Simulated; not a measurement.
# AlRh: single points about a listed cell, part 2 of 2

A set of self-consistent runs on AlRh under moves of single atoms, further strains and shifts, swapped elements, other functionals, to map its energy surface near the listed cell.

DFT PBE, scalar-relativistic, plane waves, PAW. Earlier steps stand in the parts before.

## 6. Another functional, on a distorted cell: r2SCAN

Against the listed cell: strain xx, yy, zz, yz, xz, xy = +3.6, +3.6, +3.6, +0.0, +0.0, +0.0 %.

Contents of input.yaml:

```yaml
crystal:
  lattice:
    - [3.0851015434, 0.0, 0.0]
    - [0.0, 3.0851015434, 0.0]
    - [0.0, 0.0, 3.0851015434]
  atoms:
    - { symbol: Al, position: [0.0, 0.0, 0.0] }
    - { symbol: Rh, position: [0.5, 0.5, 0.5] }
basis:
  ecutwfc: 500
kpoints:
  mp_grid: { grid: [14, 14, 14] }
hamiltonian:
  xc: r2scan
scf:
  occupations: { method: gaussian, width: 0.1 }
output:
  forces: true
  stress: true
  eigenvalues: true
```

The log of the run:

```text
Warning: RAYON_NUM_THREADS=1 ignored (pool sized by the plan → 1); use --threads N
Engine: dft, aarch64-unknown-linux-gnu
Pseudopotentials: kind: paw
Pseudopotential: Al, paw, valence charge 3, recommended cutoff 500 eV (meta_gga), Al.paw
Pseudopotential: Rh, paw, valence charge 17, recommended cutoff 500 eV (meta_gga), Rh.paw
Functional definition: r2SCAN
  parameter k0 = 0.174
  parameter k1 = 0.065
  parameter a1 = 4.9479
  exchange = r2scan_x(k0 = k0, k1 = k1, a1 = a1)
  correlation = r2scan_c
Crystal: 2 atoms, lattice volume = 29.364 Å³
Basis set: ecut = 500 eV, 739 PW (Γ), exchange–correlation on 96×96×96 points (64 copies of the dense FFT grid, shifted against one another)
Bands: 14, of which v1, the nominal top of the filled ones, is band 10 counted from 1 (9 counted from 0)
Symmetry: 48 space group operations
Space group: Pm-3m (ITA 221), of the structure as read, at distance tolerance 3.1e-5 Å
k-points: 120 of 2744
Non-local potential: Al, projectors of the file, l = 0: 2, l = 1: 2, l = 2: 1
Non-local potential: Rh, projectors of the file, l = 0: 3, l = 1: 2, l = 2: 2, l = 3: 1
PAW form: soft (Blöchl's): semilocal exchange-correlation on the pseudo side does not see the compensation charge
PAW frozen core: Al, regenerated for the run's functional (the file was generated under x = pbe(κ = 0.804, μ = 0.2195149727645171), c = pbe(β = 0.06672455060314922))
PAW frozen core: Rh, regenerated for the run's functional (the file was generated under x = pbe(κ = 0.804, μ = 0.2195149727645171), c = pbe(β = 0.06672455060314922))
PAW one-centre angular grid: Al, 302 points (default); XC on 160 Gauss nodes
PAW one-centre angular grid: Rh, 590 points (default); XC on 160 Gauss nodes
Initial density: superposition of atomic densities (neutral atoms: chi_scale 0, normalization atom), corrected by the library's trained network
Initial wavefunctions: pseudopotential atomic-orbital guess
Functional: x = r2scan, c = r2scan; τ floored in thin density (d = 2e-4 eV/Å³)
SCF iter   1: F=—  HF=-6957.823075 eV  |F-HF|=—  |Δ(HF+E_count)|=         —  Δρ=7.81e-3  dr2=1.37e-2  dr2_τ=1.49e-2  ethr=1.77e-3  ⟨swp⟩=5.0  Hψ=8435  notcnv=0
preconditioner: auto → none  [metal: Δε(μ)=0.097 eV  Ē_g=9.018 eV  σ=0.100 eV  W_gap=0.49  n_scr=6 (ndim 8)  ℏωp=23.7 eV  f_vac=0.000  D(μ)=0.42/eV (n_scr^D=0)  sad-step TF]
SCF iter   2: F=—  HF=-6957.837260 eV  |F-HF|=—  |Δ(HF+E_count)|=   1.42e-2  Δρ=5.04e-3  dr2=5.20e-3  dr2_τ=3.20e-4  ethr=6.85e-5  ⟨swp⟩=2.2  Hψ=3507  notcnv=0  defer=1
SCF iter   3: F=—  HF=-6957.836710 eV  |F-HF|=—  |Δ(HF+E_count)|=   5.50e-4  Δρ=3.47e-3  dr2=4.28e-3  dr2_τ=3.31e-4  ethr=2.60e-5  ⟨swp⟩=2.1  Hψ=2747  notcnv=0  defer=1
SCF iter   4: F=—  HF=-6957.835941 eV  |F-HF|=—  |Δ(HF+E_count)|=   7.69e-4  Δρ=1.01e-3  dr2=3.89e-4  dr2_τ=2.33e-5  ethr=2.14e-5  ⟨swp⟩=2.1  Hψ=2276  notcnv=0  defer=1
SCF iter   5: F=—  HF=-6957.835872 eV  |F-HF|=—  |Δ(HF+E_count)|=   6.88e-5  Δρ=2.01e-4  dr2=1.24e-5  dr2_τ=3.34e-7  ethr=1.95e-6  ⟨swp⟩=2.0  Hψ=2249  notcnv=0  defer=1
SCF iter   6: F=—  HF=-6957.835867 eV  |F-HF|=—  |Δ(HF+E_count)|=   5.26e-6  Δρ=2.66e-5  dr2=1.29e-7  dr2_τ=5.71e-9  ethr=6.18e-8  ⟨swp⟩=2.4  Hψ=2350  notcnv=0  defer=1
SCF iter   7: F=-6957.835867 eV  HF=-6957.835867 eV  |F-HF|=1.85e-9  |Δ(HF+E_count)|=   2.61e-8  Δρ=2.96e-6  dr2=2.84e-9  dr2_τ=3.62e-10  ethr=5.00e-10  ⟨swp⟩=4.5  Hψ=6103  notcnv=0
the search or the solves at the SCF's close seem to have found levels that the self-consistency loop had missed (the run counts 1). By its estimate they hold under 1e-12 electrons; where the run keeps them, the occupations were computed again with them
SCF 1 converged in 7 iterations: F = -6957.835867 eV  dr2 = 2.84e-9
SCF converged after 7 iterations
Free energy (F): -6957.835867 eV
Harris-Foulkes:  -6957.835867 eV  (|F-HF|=1.85e-9)
Internal energy: -6957.833974 eV  (E = F + TS)
E sigma→0 (E₀):  -6957.834921 eV
Entropy (-TS):   -0.001893 eV (-0.946 meV/atom)
Fermi energy:    14.879717 eV
--- Per-component energies (eV) ---
  E_band       = -197.813791
  E_kinetic    = 597.624248
  E_local      = -2290.158288  (includes V_loc(G=0)·N_el)
  E_nonlocal   = 364.484924
  E_hartree    = 866.572316
  E_xc         = -253.925783
  E_vxc        = -346.853062  (∫ρ·V_xc dr)
  E_paw        = -4077.897178  (= ΣΔE_a)
  E_vpaw       = -279.245172  (= ΣTr[D̂ρ^β])
  E_aug_tail   = 0.000595  (compensation charges beyond the density's cutoff)
  E_vtau       = 23.185874  (kinetic-family band-sum trace: ∫τ·v_τ [+ j·A + Jᵃ·Aᵃ] dr)
  E_ewald      = -2164.104740
  E_core_change = -0.430067  (= ΣΔE_core)
  E_smearing   = -0.001893  (= −TS)
  E_closure    = 0.000000  (closes the sum)
  Σ components = -6957.835867   (vs F -6957.835867, Δ=0.00e0)
--- Forces (eV/Å), atoms counted from 1 ---
  atom   1  Al    -0.00000000     0.00000000     0.00000000
  atom   2  Rh     0.00000000    -0.00000000    -0.00000000
  max |Σ_I F_I| component: 5.21e-29 eV/Å
--- Stress (GPa, compression-positive) ---
      -17.962745       0.000000      -0.000000
       -0.000000     -17.962745       0.000000
        0.000000       0.000000     -17.962745
  P = ⅓ Tr σ = -17.9627 GPa (-179.627 kbar)
--- Band table (eV; the first three rows and the last of 120) ---
  k-point 0: bands = ["-66.0163", "-33.0801", "-33.0801", "-33.0801", "4.2954", "10.4409", "10.4409", "13.2399", "13.2399", "13.2399", "19.9582", "19.9582", "19.9582", "24.3632"]
  k-point 1: bands = ["-66.0160", "-33.0854", "-33.0797", "-33.0797", "4.3891", "10.4655", "10.4694", "13.1539", "13.1539", "13.2485", "19.3747", "20.1249", "20.1249", "24.2319"]
  k-point 2: bands = ["-66.0150", "-33.1003", "-33.0784", "-33.0784", "4.6668", "10.5160", "10.5509", "12.9283", "12.9283", "13.2728", "18.1829", "20.5932", "20.5932", "23.8715"]
  k-point 119: bands = ["-65.9958", "-33.1633", "-33.1633", "-33.1633", "9.3868", "9.3868", "9.3868", "14.4396", "14.4396", "16.6598", "17.8453", "17.8453", "17.8453", "21.1611"]
```

Wall time 6.8 s (1 thread of an Arm CPU, shared host); peak memory 0.39 GiB.

## 7. One atom moved

Against the listed cell: atom 1 (Al) moved by 0.04 Å.

Contents of input.yaml:

```yaml
crystal:
  lattice:
    - [2.97732247, 0.0, 0.0]
    - [0.0, 2.97732247, 0.0]
    - [0.0, 0.0, 2.97732247]
  atoms:
    - { symbol: Al, position: [0.0, 0.0, 0.0151142513] }
    - { symbol: Rh, position: [0.5, 0.5, 0.5] }
basis:
  ecutwfc: 420
kpoints:
  mp_grid: { grid: [12, 12, 12] }
hamiltonian:
  xc: pbe
scf:
  occupations: { method: gaussian, width: 0.1 }
output:
  forces: true
  stress: true
  eigenvalues: true
```

The log of the run:

```text
Warning: RAYON_NUM_THREADS=1 ignored (pool sized by the plan → 1); use --threads N
Engine: dft, aarch64-unknown-linux-gnu
Pseudopotentials: kind: paw
Pseudopotential: Al, paw, valence charge 3, recommended cutoff 420 eV (normal), Al.paw
Pseudopotential: Rh, paw, valence charge 17, recommended cutoff 420 eV (normal), Rh.paw
Functional definition: PBE
  parameter kappa = 0.804
  parameter beta = 0.06672455060314922
  exchange = pbe_x(kappa = kappa, mu = beta*pi^2/3)
  correlation = pbe_c(beta = beta)
Crystal: 2 atoms, lattice volume = 26.392 Å³
Basis set: ecut = 420 eV, 485 PW (Γ), exchange–correlation on 40×40×40 points (8 copies of the dense FFT grid, shifted against one another)
Bands: 14, of which v1, the nominal top of the filled ones, is band 10 counted from 1 (9 counted from 0)
Symmetry: 8 space group operations
Space group: P4mm (ITA 99), of the structure as read, at distance tolerance 3.0e-5 Å
k-points: 196 of 1728 (time reversal used)
Non-local potential: Al, projectors of the file, l = 0: 2, l = 1: 2, l = 2: 1
Non-local potential: Rh, projectors of the file, l = 0: 3, l = 1: 2, l = 2: 2, l = 3: 1
PAW form: soft (Blöchl's): semilocal exchange-correlation on the pseudo side does not see the compensation charge
PAW one-centre angular grid: Al, 110 points (default); XC on 64 Gauss nodes
PAW one-centre angular grid: Rh, 590 points (default); XC on 64 Gauss nodes
Initial density: superposition of atomic densities (neutral atoms: chi_scale 0, normalization atom), corrected by the library's trained network
Initial wavefunctions: pseudopotential atomic-orbital guess
Functional: x = pbe(κ = 0.804, μ = 0.2195149727645171), c = pbe(β = 0.06672455060314922)
SCF iter   1: F=—  HF=-6942.527093 eV  |F-HF|=—  |Δ(HF+E_count)|=         —  Δρ=1.78e-3  dr2=4.31e-4  ethr=1.77e-3  ⟨swp⟩=4.9  Hψ=13401  notcnv=0
preconditioner: auto → none  [metal: Δε(μ)=0.036 eV  Ē_g=9.331 eV  σ=0.100 eV  W_gap=0.20  n_scr=6 (ndim 8)  ℏωp=25.0 eV  f_vac=0.000  D(μ)=0.64/eV (n_scr^D=0)  sad-step TF]
SCF iter   2: F=—  HF=-6942.527775 eV  |F-HF|=—  |Δ(HF+E_count)|=   6.83e-4  Δρ=1.01e-3  dr2=1.42e-4  ethr=2.16e-6  ⟨swp⟩=2.3  Hψ=5835  notcnv=0
SCF iter   3: F=—  HF=-6942.527847 eV  |F-HF|=—  |Δ(HF+E_count)|=   7.19e-5  Δρ=1.09e-4  dr2=2.41e-6  ethr=7.10e-7  ⟨swp⟩=2.1  Hψ=3682  notcnv=0
SCF iter   4: F=—  HF=-6942.527759 eV  |F-HF|=—  |Δ(HF+E_count)|=   8.85e-5  Δρ=3.79e-5  dr2=3.41e-7  ethr=1.21e-8  ⟨swp⟩=2.1  Hψ=4055  notcnv=0
iter 5 did not close the SCF: its close was put off for the readings that it lacked (scf_convergence_deferred on its scf_iter line)
SCF iter   5: F=-6942.527758 eV  HF=-6942.527759 eV  |F-HF|=1.28e-8  |Δ(HF+E_count)|=   9.67e-8  Δρ=9.57e-6  dr2=2.02e-8  ethr=1.70e-9  ⟨swp⟩=2.1  Hψ=4096  notcnv=0
SCF iter   6: F=-6942.527758 eV  HF=-6942.527758 eV  |F-HF|=7.37e-11  |Δ(HF+E_count)|=   5.67e-9  Δρ=1.87e-6  dr2=3.44e-10  ethr=1.01e-10  ⟨swp⟩=2.2  Hψ=8773  notcnv=0
SCF 1 converged in 6 iterations: F = -6942.527758 eV  dr2 = 3.44e-10
SCF converged after 6 iterations
Free energy (F): -6942.527758 eV
Harris-Foulkes:  -6942.527758 eV  (|F-HF|=7.37e-11)
Internal energy: -6942.524521 eV  (E = F + TS)
E sigma→0 (E₀):  -6942.526140 eV
Entropy (-TS):   -0.003238 eV (-1.619 meV/atom)
Fermi energy:    17.151286 eV
--- Per-component energies (eV) ---
  E_band       = -144.744247
  E_kinetic    = 603.233335
  E_local      = -2172.020621  (includes V_loc(G=0)·N_el)
  E_nonlocal   = 364.870038
  E_hartree    = 823.310288
  E_xc         = -264.344356
  E_vxc        = -311.139810  (∫ρ·V_xc dr)
  E_paw        = -4055.246676  (= ΣΔE_a)
  E_vpaw       = -276.308579  (= ΣTr[D̂ρ^β])
  E_aug_tail   = 0.000871  (compensation charges beyond the density's cutoff)
  E_ewald      = -2242.327399
  E_smearing   = -0.003238  (= −TS)
  E_closure    = -0.000000  (closes the sum)
  Σ components = -6942.527758   (vs F -6942.527758, Δ=0.00e0)
--- Forces (eV/Å), atoms counted from 1 ---
  atom   1  Al     0.00000000     0.00000000    -0.29620282
  atom   2  Rh    -0.00000000     0.00000000     0.29619124
  max |Σ_I F_I| component: 1.16e-5 eV/Å
--- Stress (GPa, compression-positive) ---
        5.145343       0.000000       0.000000
        0.000000       5.145343       0.000000
        0.000000       0.000000       5.044730
  P = ⅓ Tr σ = 5.1118 GPa (51.118 kbar)
--- Band table (eV; the first three rows and the last of 196) ---
  k-point 0: bands = ["-61.7338", "-29.6033", "-29.6033", "-29.6020", "6.2737", "12.1445", "12.1467", "15.3980", "15.4011", "15.4011", "22.1759", "22.1759", "22.1781", "26.6415"]
  k-point 1: bands = ["-61.7331", "-29.6120", "-29.6025", "-29.6025", "6.4053", "12.1860", "12.1918", "15.2700", "15.2700", "15.4116", "21.4450", "22.4138", "22.4138", "26.4186"]
  k-point 2: bands = ["-61.7312", "-29.6394", "-29.6003", "-29.6003", "6.7927", "12.2834", "12.3026", "14.9431", "14.9431", "15.4491", "20.0463", "23.0617", "23.0617", "25.8336"]
  k-point 195: bands = ["-61.7033", "-29.7190", "-29.7190", "-29.7176", "11.2120", "11.2165", "11.2165", "16.6567", "16.6579", "18.8785", "19.9691", "19.9691", "19.9778", "23.8289"]
```

Wall time 4.9 s (1 thread of an Arm CPU, shared host); peak memory 0.35 GiB.

## 8. Results

What follows sums up all 2 parts.

```
step                                             case  energy (meV/atom)  pressure (GPa)  largest force (eV/Å)  gap on the mesh (eV)
                             listed cell, run earlier                  0             4.9                  0.00                  0.00
   3               substitution of an element: Al → B                n/a            -7.5                  0.00                  0.00
   4                       a change within a subgroup            +111.4*           -16.9                  0.00                  0.00
   5                       a change within a subgroup            +153.1*            32.8                  0.55                  0.00
   6  another functional, on a distorted cell: r2SCAN                n/a           -18.0                  0.00                  0.00
   7                                   one atom moved              +4.5*             5.1                  0.30                  0.00
```

Energies are counted from the listed cell, with the smearing taken to zero; a star marks another k mesh, which can shift energies by itself, so starred rows don't rank against the others. Other atoms or functionals have another zero of energy (n/a). A gap of 0.00 means none on the mesh at this level.

**Reading.** The listed cell carries 4.9 GPa and forces up to 0.00 eV/Å at this level, so it is not this functional's equilibrium. Among the distorted cells of the listed formula and level the largest force, 0.55 eV/Å, comes in step 5, shared by 2 atoms. The distorted cells of the listed formula and level show no gap on the mesh.
